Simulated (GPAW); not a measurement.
# Mn2Ge (P1) in GPAW: single point with PBE

Aim: the single point of Mn2Ge with PBE.

Program: GPAW 26.7.0. These are calculated values, not measurements. Logs are shortened: lines on timing, memory, paths and dates and some standing lists are left out, and cuts for length are marked. The log counts tension as positive stress, the text compression.

### 1 The cell of the first run

The typed cell holds 3 atoms: a = 3.862 Å, b = 3.862 Å, c = 3.862 Å, α = 60.00°, β = 60.00°, γ = 60.00°.

The cell comes from a database or a generator and needn't be the stable form of this composition.

### 2 Single point, PBE, collinear spin, ferromagnetic start (atoms moved at random, drawn with an rms of 0.05 Å)

run.py

```python
from ase import Atoms
from ase.dft.bandgap import bandgap
from ase.io import write
from ase.units import GPa
from gpaw import GPAW, PW

atoms = Atoms(['Ge', 'Mn', 'Mn'],
              cell=[[0.0, 2.730959, 2.730959],
                    [2.730959, 0.0, 2.730959],
                    [2.730959, 2.730959, 0.0]],
              scaled_positions=[[0.758419, 0.754288, 0.747398],
                                [0.229056, 0.260007, 0.248013],
                                [-0.006189, -0.007147, -0.002289]],
              pbc=True)
atoms.set_initial_magnetic_moments([0.0, 4.0, 4.0])

calc = GPAW(mode=PW(600),
            xc='PBE',
            kpts={'size': (8, 8, 8), 'gamma': True},
            occupations={'name': 'fermi-dirac', 'width': 0.05},
            nbands=32,
            convergence={'density': 1e-05, 'energy': 1e-05},
            maxiter=150,
            txt='gpaw.txt')
atoms.calc = calc
energy = atoms.get_potential_energy()
forces = atoms.get_forces()
stress = atoms.get_stress()
calc.write('gs.gpw')
write('result.traj', atoms)
print(f'Energy: {energy:.6f} eV')
print('Forces (eV/A):')
print(forces.round(4))
print('Stress (GPa):', (stress / GPa).round(3))
print('Moments:', calc.get_magnetic_moments().round(3))
print('Fermi level:', round(calc.get_fermi_level(), 4), 'eV')
print(f'Gap: {bandgap(calc)[0]:.4f} eV, direct: {bandgap(calc, direct=True)[0]:.4f} eV')
```

Potentials or basis: GPAW PAW data sets (gpaw-data 1.2.1), pw.

Command:

```sh
$ OMP_NUM_THREADS=1 python run.py
```

gpaw.txt:

```text
__  _  _
 | _ |_)|_||  |
 |__||  | ||/\| - 26.7.0

Input parameters:
  mode=PW(ecut=600.0),
  convergence={'density': 1e-05, 'energy': 1e-05},
  kpts=MonkhorstPack(size=(8, 8, 8), gamma=True),
  maxiter=150,
  nbands=32,
  occupations=Occupations(name='fermi-dirac', width=0.05),
  xc=XC(name='PBE')

Diagonalizing LCAO Hamiltonian
Converting LCAO to pw mode

                    Ge

           Mn

       Mn

Atoms  # Å, Bohr magnetons
|   | symbol |         x |         y |         z |    initial magnetic moments |
|---|--------|-----------|-----------|-----------|-----------------------------|
| 0 |     Ge |  4.101043 |  4.112324 |  4.131141 | ( 0.0000,  0.0000,  0.0000) |
| 1 |     Mn |  1.387382 |  1.302856 |  1.335611 | ( 0.0000,  0.0000,  4.0000) |
| 2 |     Mn | -0.025769 | -0.023153 | -0.036420 | ( 0.0000,  0.0000,  4.0000) |

Unit cell  # Å
| periodic |        x |        y |        z |  lengths |    angles |
|----------|----------|----------|----------|----------|-----------|
|      yes | 0.000000 | 2.730959 | 2.730959 | 3.862159 | 60.000000 |
|      yes | 2.730959 | 0.000000 | 2.730959 | 3.862159 | 60.000000 |
|      yes | 2.730959 | 2.730959 | 0.000000 | 3.862159 | 60.000000 |

Number of symmetries: 1
Symmetry operations  # r_c * U_cc + t_c -> r_c
|   | kind |            matrix            |
|---|------|------------------------------|
| 0 |  E   |  1, 0, 0,  0, 1, 0,  0, 0, 1 |

BZ-sampling:
  Number of BZ points: 512
  Number of IBZ points: 260

  Monkhorst-Pack size: [8, 8, 8]
  Monkhorst-Pack shift: [0.0625, 0.0625, 0.0625]

K-points  # in reciprocal-cell coordinates
|     |                                coordinates |     weight |
|-----|--------------------------------------------|------------|
|   0 | (  0.00000000,   0.00000000,   0.00000000) | 0.00195312 |
|   1 | (  0.00000000,   0.00000000,   0.12500000) | 0.00390625 |
|   2 | (  0.00000000,   0.00000000,   0.25000000) | 0.00390625 |
|   3 | (  0.00000000,   0.00000000,   0.37500000) | 0.00390625 |
|   4 | (  0.00000000,   0.00000000,   0.50000000) | 0.00195312 |
|   5 | (  0.00000000,   0.12500000,  -0.37500000) | 0.00390625 |
|   6 | (  0.00000000,   0.12500000,  -0.25000000) | 0.00390625 |
|   7 | (  0.00000000,   0.12500000,  -0.12500000) | 0.00390625 |
|   8 | (  0.00000000,   0.12500000,   0.00000000) | 0.00390625 |
|   9 | (  0.00000000,   0.12500000,   0.12500000) | 0.00390625 |
| ... |                                            |            |
| 259 | (  0.50000000,   0.50000000,   0.50000000) | 0.00195312 |

Plane wave coefficients: 1380
Cutoff: 600.0 eV

Spin-components: 2 (collinear spins)
Bands:           32
Projectors:      17
Spin-degeneracy: 1
Datatype:        complex128

Parallelization:
  kpt:    1
  domain: 1
  band:   1

Density:
  Valence electrons: 34.0
  Components: 2
  Grid points: [24 24 24]
  Charge: 0.0  # |e|

Potential:
  Grid points: [24 24 24]

species:
  Ge:
    name:    Germanium
    Z:       32.0
    valence: 4
    core:    28
    charge:  0.0  # [|e|]
    compensation charges:
      type: gauss
      rc: 0.32  # [Å]
      lmax: 2
    cutoffs:
      filter: 1.77  # [Å]
      core: 3.42  # [Å]
    projectors
    | kind |    occ | energy [eV] | rcut [Å] |
    |------|--------|-------------|----------|
    |   4s |  2.000 |     -11.726 |    1.005 |
    |   4p |  2.000 |      -3.896 |    1.005 |
    |    s |        |      15.485 |    1.005 |
    |    p |        |      23.315 |    1.005 |
    |    d |        |       0.000 |    1.005 |

    Using partial waves for Ge as LCAO basis

  Mn:
    name:    Manganese
    Z:       25.0
    valence: 15
    core:    10
    charge:  0.0  # [|e|]
    compensation charges:
      type: gauss
      rc: 0.38  # [Å]
      lmax: 2
    cutoffs:
      filter: 2.14  # [Å]
      core: 0.86  # [Å]
    projectors
    | kind |    occ | energy [eV] | rcut [Å] |
    |------|--------|-------------|----------|
    |   3s |  2.000 |     -85.859 |    1.275 |
    |   4s |  2.000 |      -5.106 |    1.275 |
    |   3p |  6.000 |     -54.597 |    1.281 |
    |   4p |  0.000 |      -1.371 |    1.281 |
    |   3d |  5.000 |      -6.771 |    1.138 |
    |    d |        |      20.441 |    1.138 |

    Using partial waves for Mn as LCAO basis

Reference energy: -120125.813998  # eV

eigensolver:
  PPCG
  Converge bands: occupied
  niter=2

density mixing:
  MSR1-Mixer
  Pratt-step length: 0.05
  Maximum mixing coefficient: 0.75
  Old densities: 10
  SVD Regularization: 0.005
  Good broyden scale: 1.0
  Trust region scale: 1.0
  Backstep threshold: 4.0
  History deletion threshold: 6.0
  Fourier metric: weight=20.0, sigma=0.015

occupation numbers:
  Fermi-Dirac:
    width: 0.0500  # eV

poisson solver:
  ecut: 4800.0  # eV

xc functional:
  name: PBE with 2 nearest neighbor stencil

convergence criteria:
- Maximum integral of absolute [dens]ity change: 1e-05 electrons / valence electron
- Maximum [total energy] change in last 3 cyles: 1e-05 eV / valence electron
- Maximum integral of absolute [eigenst]ate change: 4e-08 eV^2 / valence electron
maximum number of iterations: 150

SCF iterations
|iter     | |      energy | eigst |  dens |  magmom |
|---------|-|-------------|-------|-------|---------|
|iter:   1| |  -21.590478 | +0.20 |       |  +8.0164|
|iter:   2| |  -21.413871 | -2.36 | -0.88 |  +7.8829|
|iter:   3| |  -22.492789 | -2.13 | -0.93 |  +6.8861|
|iter:   4| |  -22.772800 | -1.66 | -0.77 |  +5.5735|
|iter:   5| |  -23.918235 | -1.73 | -0.96 |  +2.1194|
|iter:   6| |  -23.867051 | -2.17 | -0.93 |  +1.4682|
|iter:   7| |  -23.300074 | -2.34 | -1.07 |  +1.8232|
|iter:   8| |  -23.407866 | -3.12 | -1.57 |  +0.7061|
|iter:   9| |  -23.488788 | -2.89 | -1.75 |  +0.0626|
|iter:  10| |  -23.500930 | -3.83 | -2.00 |  +0.0946|
|iter:  11| |  -23.509825 | -3.68 | -2.19 |  -0.0719|
[... 8 lines left out ...]
|iter:  20| |  -23.528722 | -4.25 | -2.19 |  +0.0389|
|iter:  21| |  -23.508684 | -4.04 | -2.14 |  +0.0469|
|iter:  22| |  -23.494427 | -4.05 | -2.23 |  +0.1105|
|iter:  23| |  -23.497958 | -4.27 | -2.36 |  +0.1220|
|iter:  24| |  -23.501194 | -4.64 | -2.58 |  +0.0875|
|iter:  25| |  -23.499360 | -4.93 | -2.46 |  +0.0980|
|iter:  26| |  -23.497484 | -4.40 | -2.50 |  +0.1216|
|iter:  27| |  -23.498392 | -4.87 | -2.62 |  +0.0633|
|iter:  28| |  -23.499037 | -4.45 | -2.85 |  +0.0033|
|iter:  29| |  -23.499038 | -5.99 | -3.25 |  +0.0039|
|iter:  30| |  -23.499037c| -6.69 | -3.76 |  +0.0000|
|iter:  31| |  -23.499037c| -7.39 | -4.10 |  +0.0002|
|iter:  32| |  -23.499037c| -7.62c| -4.41 |  -0.0001|
|iter:  33| |  -23.499037c| -8.10c| -5.07c|  -0.0001|

Converged in 33 steps
Energy contributions relative to reference atoms: (reference = -120125.813998)

Energy contributions:
  Kinetic:          13.487849
  Coulomb:         -11.909228
  Zero:              0.457579
  External:          0.000000
  Xc:              -25.527453
  Entropy:          -0.015570
  Spinorbit:         0.000000
  ----------------------------
  Free energy:     -23.506822
  Extrapolated:    -23.499037

dipole moment: (12.958193, 12.650150, 12.779905)  # |e|*Ang

Total magnetic moment: (0.000000, 0.000000, -0.000095)

Local magnetic moments
|        x |        y |         z |
|----------|----------|-----------|
| 0.000000 | 0.000000 |  0.000010 |  # Ge   0
| 0.000000 | 0.000000 | -0.000196 |  # Mn   1
| 0.000000 | 0.000000 |  0.000085 |  # Mn   2

Fermi level: 8.899
Eigenvalues  # (at kpt = [0.000, 0.000, 0.000])
| band index |      eig [eV] | occ [0-1] |      eig [eV] | occ [0-1] |
|------------|---------------|-----------|---------------|-----------|
|          0 |       -70.243 |     1.000 |       -70.244 |     1.000 |
|        ... |               |           |               |           |
|          9 |         6.199 |     1.000 |         6.199 |     1.000 |
|         10 |         6.221 |     1.000 |         6.222 |     1.000 |
|         11 |         6.276 |     1.000 |         6.276 |     1.000 |
|         12 |         6.665 |     1.000 |         6.665 |     1.000 |
|         13 |         6.693 |     1.000 |         6.693 |     1.000 |
|         14 |         7.750 |     1.000 |         7.750 |     1.000 |
[... 8 lines left out ...]
|         23 |        17.820 |     0.000 |        17.820 |     0.000 |
|         24 |        17.882 |     0.000 |        17.882 |     0.000 |
|        ... |               |           |               |           |
|         31 |        23.428 |     0.000 |        23.428 |     0.000 |

No gap
No difference between direct/indirect transitions

Forces  # eV/Ang
|        x |        y |        z |
|----------|----------|----------|
| -0.31410 | -0.56759 | -0.76961 |  # Ge   0
| -0.14281 |  0.24209 |  0.08253 |  # Mn   1
|  0.45690 |  0.32551 |  0.68709 |  # Mn   2

Stress tensor  # eV/Ang^3
|         x |         y |         z |
|-----------|-----------|-----------|
| -0.006517 | -0.024416 | -0.012262 |
| -0.024416 | -0.008604 | -0.014232 |
| -0.012262 | -0.014232 | -0.006549 |

# Writing to gs.gpw (mode='')
```

Wall time 16 min (1 thread of AMD EPYC 9B14 (Zen 4), shared host); peak memory 0.62 GiB.

Results:

| Quantity | Value |
| --- | --- |
| Free energy | -23.5068 eV |
| Pressure | 1.2 GPa |
| Largest force | 1.007 eV/Å |
| Band gap on the k mesh | none (metal or under the smearing width) |
| Net moment | 0.00 μB per cell |

Forces in eV/Å, atoms in the order of the input:
```
Ge  -0.314 -0.568 -0.770
Mn  -0.143  0.242  0.083
Mn   0.457  0.326  0.687
```

Levels at points of the mesh, in eV from the Fermi level:
Spin up:
```csv
k point,band 14,band 15,band 16,band 17,band 18,band 19,band 20,band 21
"(0.00, 0.00, 0.00)",-2.21,-1.15,-1.07,-0.90,1.17,1.18,5.10,5.13
"(0.00, 0.00, 0.50)",-1.76,-1.61,-0.03,0.13,0.65,0.75,1.09,4.26
"(0.00, 0.50, 0.00)",-1.82,-1.71,0.01,0.07,0.78,0.87,1.23,4.25
"(0.00, 0.50, 0.50)",-1.88,-1.06,-0.92,-0.63,-0.31,0.64,1.09,1.14
"(0.50, 0.00, 0.00)",-1.72,-1.47,0.00,0.16,0.55,0.60,1.04,4.48
"(0.50, 0.00, 0.50)",-1.87,-1.01,-0.96,-0.64,-0.34,0.63,1.12,1.12
"(0.50, 0.50, 0.00)",-1.82,-1.00,-0.97,-0.61,-0.36,0.64,1.11,1.15
"(0.50, 0.50, 0.50)",-1.77,-1.63,-0.02,0.10,0.67,0.72,0.96,4.21
```
Spin down:
```tsv
k point	band 15	band 16	band 17	band 18	band 19	band 20
(0.00, 0.00, 0.00)	-1.15	-1.07	-0.90	1.17	1.18	5.10
(0.00, 0.00, 0.50)	-1.61	-0.03	0.13	0.65	0.75	1.09
(0.00, 0.50, 0.00)	-1.71	0.01	0.07	0.78	0.87	1.23
(0.00, 0.50, 0.50)	-1.06	-0.92	-0.63	-0.31	0.64	1.09
(0.50, 0.00, 0.00)	-1.47	0.00	0.16	0.55	0.60	1.04
(0.50, 0.00, 0.50)	-1.01	-0.96	-0.64	-0.34	0.63	1.12
(0.50, 0.50, 0.00)	-1.00	-0.97	-0.61	-0.36	0.64	1.11
(0.50, 0.50, 0.50)	-1.63	-0.02	0.10	0.67	0.72	0.96
```

Caveat: the starting moments collapsed, and a magnetic state may lie lower.
